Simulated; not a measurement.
# ThP: response to a displaced atom, part 2 of 2

Aim: deform ThP (atom 1 (Th) moved by (0.000, 0.000, 0.050) Å) and compute stress, forces and field gradients with LAPW, PAW and all-electron datasets made for the crystal.

DFT PBE; a database cell (COD). «Crystal datasets» are all-electron PAW datasets made for this crystal. The steps go on from the part before.

### 5 All-electron PAW on datasets made for the crystal

The input, input.yaml:

```yaml
crystal:
  lattice:
    - [0.0, 2.9135, 2.9135]
    - [2.9135, 0.0, 2.9135]
    - [2.9135, 2.9135, 0.0]
  atoms:
    - { symbol: Th, position: [0.0085807448, 0.0085807448, -0.0085807448] }
    - { symbol: P, position: [0.5, 0.5, 0.5] }
kpoints:
  mp_grid: { grid: [11, 11, 11] }
scf:
  occupations: { method: fermi_dirac, width: 0.03 }
hamiltonian:
  xc: pbe
  pseudopotentials: { kind: all_electron, datasets: crystal }
output:
  forces: true
  stress: true
  eigenvalues: true
  efg: { contact_densities: true }
```

The program printed:

```text
hamiltonian.pseudopotentials.datasets: crystal makes datasets for this crystal and solves the spheres of its atoms anew in each pass: cutoff 280.0 eV, the density's 1120.0 eV; for an error of 0.50 meV an atom under PBE, 1.0 meV for the cell; an energy difference from a run of another recipe may be off by several times the error for the cell, under r2SCAN by more, where some 0.1 meV an atom stays at smaller errors; P in spheres of 1.376 Å, 5 of its electrons in bands; Th in spheres of 1.376 Å, 12 of its electrons in bands
Th: output.efg is read without spin–orbit coupling, which moves field gradients at and beside such atoms by some per cent and up to a factor of two; PAW files take it under magnetization.noncollinear and magnetization.spin_orbit
Engine: dft
Pseudopotentials: kind: all_electron
Pseudopotential: Th, paw, valence charge 12, recommended cutoff 280 eV (normal), Koelling and Harmon's equation, gaussian nucleus
Pseudopotential: P, paw, valence charge 5, recommended cutoff 280 eV (normal), Koelling and Harmon's equation, gaussian nucleus
Functional definition: PBE
  parameter kappa = 0.804
  parameter beta = 0.06672455060314922
  exchange = pbe_x(kappa = kappa, mu = beta*pi^2/3)
  correlation = pbe_c(beta = beta)
Crystal: 2 atoms, lattice volume = 49.462 Å³
Basis set: ecut = 280 eV, 531 PW (Γ), exchange–correlation on 48×48×48 points (8 copies of the dense FFT grid, shifted against one another)
Bands: 13, of which v1, the nominal top of the filled ones, is band 9 counted from 1 (8 counted from 0)
Symmetry: 8 space group operations
Space group: I4mm (ITA 107), of the structure as read, at distance tolerance 3.7e-5 Å
k-points: 126 of 1331 (time reversal used)
Non-local potential: Th, projectors of the file, l = 0: 2, l = 1: 2, l = 2: 1, l = 3: 2
Non-local potential: P, projectors of the file, l = 0: 1, l = 1: 1
PAW form: soft (Blöchl's): semilocal exchange-correlation on the pseudo side does not see the compensation charge
PAW one-centre angular grid: Th, 590 points (default); XC on its mesh's 1799 points in the sphere
PAW one-centre angular grid: P, 110 points (default); XC on its mesh's 1991 points in the sphere
Initial density: superposition of atomic densities (neutral atoms: chi_scale 0, normalization atom)
Initial wavefunctions: pseudopotential atomic-orbital guess
Functional: x = pbe(κ = 0.804, μ = 0.2195149727645171), c = pbe(β = 0.06672455060314922)
iter 1 solved again at ethr=3.18e-2 eV; its pass at ethr=1.00e-1 eV (dr2=5.40e0 eV) is discarded
SCF iter   1: F=—  HF=-728616.490826 eV  |F-HF|=—  |Δ(HF+E_count)|=         —  Δρ=7.92e-2  dr2=5.37e0  ethr=3.18e-2  ⟨swp⟩=2.3  Hψ=9327  notcnv=0
preconditioner: auto → Kerker (q_TF=auto, 2.283 Å⁻¹)  [metal: Δε(μ)=0.050 eV  Ē_g=12.204 eV  σ=0.030 eV  W_gap=0.38  n_scr=14 (ndim 8)  ℏωp=20.4 eV  f_vac=0.000  D(μ)=0.94/eV (n_scr^D=0)]
SCF iter   2: F=—  HF=-728615.538934 eV  |F-HF|=—  |Δ(HF+E_count)|=   9.52e-1  Δρ=4.79e-2  dr2=1.97e0  ethr=3.16e-2  ⟨swp⟩=2.7  Hψ=3375  notcnv=0  defer=18
iter 3 solved again at ethr=5.07e-4 eV; its pass at ethr=1.16e-2 eV (dr2=8.62e-2 eV) is discarded
SCF iter   3: F=—  HF=-728614.905911 eV  |F-HF|=—  |Δ(HF+E_count)|=   6.33e-1  Δρ=1.26e-2  dr2=9.52e-2  ethr=5.07e-4  ⟨swp⟩=5.0  Hψ=10297  notcnv=0  defer=124
SCF iter   4: F=—  HF=-728614.905484 eV  |F-HF|=—  |Δ(HF+E_count)|=   4.27e-4  Δρ=2.63e-3  dr2=5.11e-3  ethr=5.07e-4  ⟨swp⟩=4.0  Hψ=4557  notcnv=0  defer=23
SCF iter   5: F=—  HF=-728614.905081 eV  |F-HF|=—  |Δ(HF+E_count)|=   4.03e-4  Δρ=9.65e-4  dr2=6.77e-4  ethr=3.01e-5  ⟨swp⟩=5.5  Hψ=6286  notcnv=0  defer=65
SCF iter   6: F=—  HF=-728614.905058 eV  |F-HF|=—  |Δ(HF+E_count)|=   2.26e-5  Δρ=3.38e-4  dr2=9.50e-5  ethr=3.98e-6  ⟨swp⟩=4.3  Hψ=5143  notcnv=0  defer=32
SCF iter   7: F=—  HF=-728614.905054 eV  |F-HF|=—  |Δ(HF+E_count)|=   4.07e-6  Δρ=4.70e-5  dr2=1.67e-6  ethr=5.59e-7  ⟨swp⟩=4.0  Hψ=3824  notcnv=0  defer=9
iter 8 closing phase opened: the close's accurate solve read onsite_residual=6.26e-8 eV against 6.25e-8 eV; the close is withheld, and while its budget lasts the loop goes on, solving accurately
SCF iter   8: F=-728614.905055 eV  HF=-728614.905055 eV  |F-HF|=3.71e-8  |Δ(HF+E_count)|=   7.29e-7  Δρ=1.06e-5  dr2=4.04e-8  ethr=9.85e-9  ⟨swp⟩=4.6  Hψ=10778  notcnv=0  defer=4
SCF iter   9: F=—  HF=-728614.905055 eV  |F-HF|=—  |Δ(HF+E_count)|=   5.70e-9  Δρ=1.13e-5  dr2=4.88e-8  ethr=1.00e-12  ⟨swp⟩=4.2  Hψ=2958  notcnv=0
SCF iter  10: F=-728614.905055 eV  HF=-728614.905055 eV  |F-HF|=6.64e-9  |Δ(HF+E_count)|=   2.21e-8  Δρ=3.55e-6  dr2=5.01e-9  ethr=1.00e-12  ⟨swp⟩=5.5  Hψ=5633  notcnv=0
SCF 1 converged in 10 iterations: F = -728614.905056 eV  dr2 = 5.01e-9
  Residual-converged pass: the last iteration was solved by the pass's rule, and is the pass (adopted: true)  max |occ|·‖R‖ = 5.3e-6 eV (tolerance 5.3e-6 eV)  dr2=5.01e-9  dr2_onsite=8.05e-9
SCF converged after 10 iterations
Free energy (F): -728614.905056 eV
Harris-Foulkes:  -728614.905056 eV  (|F-HF|=6.64e-9)
Internal energy: -728614.901091 eV  (E = F + TS)
E sigma→0 (E₀):  -728614.903074 eV
Entropy (-TS):   -0.003965 eV (-1.982 meV/atom)
Past the cutoff: the bands carry plane waves up to 1.75 times it, of which those up to 1.5 times it add -0.000548 eV an atom, each by itself; the spheres take 0.000068 eV an atom off the energy for waves past 1.75 times it
By the cutoff:   a pressure is off by up to 0.005 GPa (1.2 times the spheres' own share and the shells' term, over an atom's volume, and 0.004 GPa: a bound that held against runs at twice the plane waves)
Past the cutoffs: a stress includes 0.0002 GPa for waves and charges beyond them, in addition to the slope of what the spheres take
In the spheres:  the bands' charges fall short by 1.2e-6 e at most (sound up to 1e-3)
Fermi energy:    17.058220 eV
--- Per-component energies (eV) ---
  The terms above E_closure are by the made datasets' own strengths, without shells solved beside the bands.
--- Forces (eV/Å), atoms counted from 1 ---
  atom   1  Th     0.00000000     0.00000000    -0.40881742
  atom   2  P      0.00000000     0.00000000     0.40880656
  max |Σ_I F_I| component: 1.09e-5 eV/Å
--- Stress (GPa, compression-positive) ---
        1.854316       0.000000       0.000000
        0.000000       1.854316       0.000000
        0.000000       0.000000       2.122607
  P = ⅓ Tr σ = 1.9437 GPa (19.437 kbar)
--- PAW observables at the nuclei: V_zz in 10²¹ V/m², potentials from the cell's mean, atoms counted from 1 ---
  atom   1  Th V_zz =    -0.072652   η = 0.0000   by run symmetry: allowed
            electrostatic potential = -20418.554738 V   contact ρ = 31047127.227055 e/Å³
  atom   2  P  V_zz =    -0.037757   η = 0.0000   by run symmetry: allowed
            electrostatic potential = -1502.998906 V   contact ρ = 16032.407513 e/Å³
--- Band table (eV; the first three rows and the last of 126) ---
  k-point 0: bands = ["-22.4512", "-0.1524", "-0.1487", "-0.1487", "6.0037", "15.3939", "15.3939", "15.3966", "17.2513", "17.2594", "17.2594", "18.3302"]
  k-point 1: bands = ["-22.4478", "-0.2518", "-0.1575", "-0.1553", "6.1789", "14.9788", "15.1596", "15.1756", "17.1649", "17.3705", "17.3742", "18.5878"]
  k-point 2: bands = ["-22.4388", "-0.5042", "-0.1750", "-0.1728", "6.6412", "14.1248", "14.6735", "14.6831", "17.1169", "17.6762", "17.6778", "18.9684"]
  k-point 125: bands = ["-22.3951", "-0.9184", "-0.5068", "-0.4502", "6.6532", "14.8250", "15.2140", "15.3540", "15.6632", "19.0232", "19.0744", "19.3297"]
```

Run time: 22 s. Hardware: 1 thread, shared host.

In short: pressure 1.94 GPa; no gap; largest force 0.409 eV/Å; Vzz Th1 -0.07 (η = 0.00), P2 -0.04 (η = 0.00) (10²¹ V/m²).

### 6 Side by side

Stress (GPa, compression positive):

| method | xx | yy | zz | yz | xz | xy |
| --- | --- | --- | --- | --- | --- | --- |
| LAPW | 1.85 | 1.85 | 2.12 | 0.00 | 0.00 | 0.00 |
| PAW | 1.81 | 1.81 | 2.08 | 0.00 | 0.00 | 0.00 |
| crystal datasets | 1.85 | 1.85 | 2.12 | 0.00 | 0.00 | 0.00 |

Forces (eV/Å):

| atom | LAPW x | LAPW y | LAPW z | PAW x | PAW y | PAW z | crystal datasets x | crystal datasets y | crystal datasets z |
| --- | --- | --- | --- | --- | --- | --- | --- | --- | --- |
| Th1 | 0.000 | 0.000 | -0.409 | 0.000 | 0.000 | -0.409 | 0.000 | 0.000 | -0.409 |
| P2 | 0.000 | 0.000 | 0.409 | 0.000 | 0.000 | 0.409 | 0.000 | 0.000 | 0.409 |

| method | pressure (GPa) | largest force (eV/Å) | Vzz Th1 (10²¹ V/m²) | Vzz P2 (10²¹ V/m²) | SCF cycles, all passes | time |
| --- | --- | --- | --- | --- | --- | --- |
| LAPW | 1.94 | 0.409 | – | – | 10 | 20 s |
| PAW | 1.90 | 0.409 | -0.07 | -0.04 | 6 | 5.4 s |
| crystal datasets | 1.94 | 0.409 | -0.07 | -0.04 | 10 | 22 s |

### 7 Results

This closing draws on all 2 parts.

| quantity | value |
| --- | --- |
| pressure | LAPW 1.94, PAW 1.90, crystal datasets 1.94 GPa |
| largest shear or deviatoric stress (LAPW) | 0.18 GPa |
| force on Th1 along the move | -0.409 eV/Å |

What this shows: Th1 feels a force against its move, a stiffness of 8.17 eV/Å² with all periodic images moving together. No run of the undeformed cell stands beside it, so the pressure holds what the given cell had before the change. PAW: stress within 0.05 GPa of LAPW, forces within 1 meV/Å. Crystal datasets: stress within 0.01 GPa of LAPW, forces within 1 meV/Å. Spin-orbit coupling is left out, though the cell holds Th; in elements this heavy it can shift bands and gaps by tenths of an eV.
